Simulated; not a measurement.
**Ga2HCl (singlet): inputs that go wrong at a displaced geometry (v1)**

3 inputs are run for Ga2HCl (singlet) as typed; the log has to tell whether the result can be used and what must change.

Method: the settings change from run to run; program: unnamed code, Gaussian basis.

29 further runs of the same task are left out: 20 that didn't finish, 9 set aside as unsound or not needed.

## (1) The system

The geometry is a PBE0/def2-TZVP stationary point (not a proven minimum) with its atoms shifted at random (size 0.040 Å). No spin-orbit coupling is included. The filled d shell of Ga may be among the frozen orbitals whatever the setting's name suggests; the logs give the count.

4 atoms, charge 0, spin multiplicity 1.

Atoms are counted from 1 here; the program's logs count them from 0.

Bond lengths: Cl1–Ga2 2.207 Å, Ga2–Ga3 2.743 Å, Ga3–H4 1.795 Å. Angles: Cl1–Ga2–Ga3 145.9°, Ga2–Ga3–H4 48.1°.

## (2) Input 1

Contents of in.yaml:

```yaml
crystal:
  periodic: [false, false, false]
  atoms:
    - {symbol: Cl, position_ang: [-0.018803, 0.391228, 2.708985]}
    - {symbol: Ga, position_ang: [-0.018185, -0.410670, 0.653000]}
    - {symbol: Ga, position_ang: [0.028630, 0.193926, -2.022366]}
    - {symbol: H, position_ang: [-0.061172, 1.232023, -0.560894]}
basis:
  gaussian: {orbitals: cc-pVDZ, point_charges: [{charge: -1.00, position_ang: [4.628, 0.851, 0.759]}]}
correlation: {active_space: {ras: {orbitals: [7, 0, 37], electrons: 15, max_holes: 2, max_particles: 2}, fixed_orbitals: true}}
```

Started as:

```bash
dft run in.yaml --threads 1 --pin off --events-out ev --progress --plain --max-ram 2393MiB
```

Output:

```text
Functional definition: HF
  name "HF"
  cite "Fock, Z. Phys. 61, 126 (1930) doi:10.1007/BF01340294"
  parent pbe
  exchange = exact_x
  correlation = 0
884 factors; integrals over basis functions are off by at most 1.0e-3 eV
mean field evaluation 1: about -117186.5118 eV, gradient 1.5e1 eV
mean field evaluation 2: about -117186.5182 eV, gradient 1.5e1 eV
mean field evaluation 4: about -117187.5791 eV, gradient 1.4e0 eV
mean field evaluation 8: about -117187.6001 eV, gradient 4.5e-4 eV
mean field -117187.60010106 eV, -4306.5648711056 hartree, gradient 2.2e-6 eV, S^2 0.000000; 0 other end points of the search recorded, 0 dependent functions left out
reference -117187.60010106 eV, -4306.5648711056 hartree; 40, 40 occupied and 37, 37 virtual orbitals, 884 factors
Error: 15 electrons in 44 orbitals form no window around the highest filled level of the reference
```

Wall time 5.5 s (1 thread of Intel Xeon at 2.50GHz, shared host).

What is wrong: The run stopped with an error. The electron count of the restricted space is wrong. Fix: count the correlated electrons again.

## (3) Input 2

Contents of in.yaml:

```yaml
crystal:
  periodic: [false, false, false]
  atoms:
    - {symbol: Cl, position_ang: [-0.018803, 0.391228, 2.708985]}
    - {symbol: Ga, position_ang: [-0.018185, -0.410670, 0.653000]}
    - {symbol: Ga, position_ang: [0.028630, 0.193926, -2.022366]}
    - {symbol: H, position_ang: [-0.061172, 1.232023, -0.560894]}
basis:
  gaussian: {orbitals: cc-pVDZ}
correlation: {active_space: {ras: {orbitals: [7, 0, 37], electrons: 11, max_holes: 2, max_particles: 2}, fixed_orbitals: true}}
scf: {lower_state_search: off}
```

Launched as before.

Output:

```text
Functional definition: HF
  name "HF"
  cite "Fock, Z. Phys. 61, 126 (1930) doi:10.1007/BF01340294"
  parent pbe
  exchange = exact_x
  correlation = 0
these checks for a lower state are left out or cut short: stability, starts, cluster_reference, orbital_swaps, neighbouring_geometries, increment
884 factors; integrals over basis functions are off by at most 1.0e-3 eV
mean field evaluation 1: about -117186.2676 eV, gradient 1.5e1 eV
mean field evaluation 2: about -117186.2742 eV, gradient 1.5e1 eV
mean field evaluation 4: about -117187.3362 eV, gradient 1.3e0 eV
mean field evaluation 8: about -117187.3561 eV, gradient 4.3e-4 eV
mean field -117187.35614510 eV, -4306.5559058894 hartree, gradient 1.7e-6 eV, S^2 0.000000; 0 other end points of the search recorded, 0 dependent functions left out
reference -117187.35614510 eV, -4306.5559058894 hartree; 40, 40 occupied and 37, 37 virtual orbitals, 884 factors
Error: 11 electrons in 44 orbitals form no window around the highest filled level of the reference
```

It took 4 s on 1 thread of Intel Xeon at 2.50GHz, shared host.

**Diagnosis.** The run stopped with an error. The electron count of the restricted space is wrong. Fix: count the correlated electrons again.

## (4) Input 3

Contents of in.yaml:

```yaml
crystal:
  periodic: [false, false, false]
  atoms:
    - {symbol: Cl, position_ang: [-0.018803, 0.391228, 2.708985]}
    - {symbol: Ga, position_ang: [-0.018185, -0.410670, 0.653000]}
    - {symbol: Ga, position_ang: [0.028630, 0.193926, -2.022366]}
    - {symbol: H, position_ang: [-0.061172, 1.232023, -0.560894]}
basis:
  gaussian: {orbitals: "6-31G*", fitting: {mean_field: def2-universal-jkfit}}
magnetization: {spin_polarized: false}
correlation: {method: ccsd_t, frozen_orbitals: {Cl: 20}}
scf: {lower_state_search: off}
output: {forces: true}
```

Same command.

Output:

```text
Functional definition: HF
  name "HF"
  cite "Fock, Z. Phys. 61, 126 (1930) doi:10.1007/BF01340294"
  parent pbe
  exchange = exact_x
  correlation = 0
these checks for a lower state are left out or cut short: starts, cluster_reference, orbital_swaps, neighbouring_geometries, increment
Error: "frozen_orbitals" has no count for Ga
```

It took 0.16 s on 1 thread of Intel Xeon at 2.50GHz, shared host.

Diagnosis: The run was refused. The frozen-orbital counts are incomplete or too large. To mend it, leave frozen_orbitals out, or give each element a count that its core has.

## (5) Summary

| input | level | ended | cause | time |
| --- | --- | --- | --- | --- |
| 1 | CISD/cc-pVDZ | stopped by an error | the electron count of the restricted space is wrong | 5.5 s |
| 2 | CISD/cc-pVDZ | stopped by an error | the electron count of the restricted space is wrong | 4 s |
| 3 | CCSD(T) on RHF/6-31G* | refused | the frozen-orbital counts are incomplete or too large | 0.16 s |

2 stopped by an error, 1 refused.
